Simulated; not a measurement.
Write the native input for the program that does the following.

```yaml
Task: single point
Functional: revPBE
Dispersion: D3(BJ)
Potentials_or_basis: built-in PAW
Cutoff: "420 eV (not typed: the program's choice for these potentials)"
k_mesh: 8 × 8 × 4
Occupations: fermi-dirac, width 0.02 eV
Spin: no spin polarisation
```

The system is SiGe.

```
Ge Si
1.0
     3.79743    0.00000    0.00000
    -1.89871    3.28867    0.00000
     0.00000    0.00000    6.27396
Ge Si
2 2
Direct
  0.33333 0.66667 0.00039
  0.66667 0.33333 0.50039
  0.33333 0.66667 0.37461
  0.66667 0.33333 0.87461
```

The cell comes from a database or a generator and needn't be the stable form of this composition.

The cell isn't the ideal one: volume scaled by 0.92.

These files were run (other wordings do the same):

input.yaml

```yaml
crystal:
  lattice:
    - [3.79742571, 0.0, 0.0]
    - [-1.898712855, 3.2886671338, 0.0]
    - [0.0, 0.0, 6.27395947]
  atoms:
    - { symbol: Ge, position: [0.3333333333, 0.6666666667, 0.000392] }
    - { symbol: Ge, position: [0.6666666667, 0.3333333333, 0.500392] }
    - { symbol: Si, position: [0.3333333333, 0.6666666667, 0.374607] }
    - { symbol: Si, position: [0.6666666667, 0.3333333333, 0.874607] }
hamiltonian:
  xc: revpbe
  pseudopotentials: { kind: paw }
  dispersion: d3bj
kpoints:
  mp_grid: { grid: [8, 8, 4] }
scf:
  occupations: { method: fermi_dirac, width: 0.02 }
output:
  forces: true
  stress: true
  eigenvalues: true
  write_density: true
  write_potential: true
  elf: true
  volumetric_format: npy
```

Potentials or basis: built-in PAW.

The run is started by

```bash
$ dft run input.yaml --threads 2 --pin off --max-ram 5632MiB --backend cpu --events-out ev --progress --plain --runs-dir out
```

It gave:

```json
{
  "Pressure": "6.7 GPa",
  "Largest force": "0.067 eV/Å",
  "Band gap on the k mesh": "0.34 eV, indirect (least direct gap 0.74 eV)"
}
```

Caveat: the PAW data sets come from PBE, with cores solved anew for the run's functional, which leaves a small shift of forces and pressure.

Wall time 2.8 s on 2 threads of Intel(R) Xeon(R) Processor @ 2.70GHz, on a shared host, peak memory 0.37 GiB.
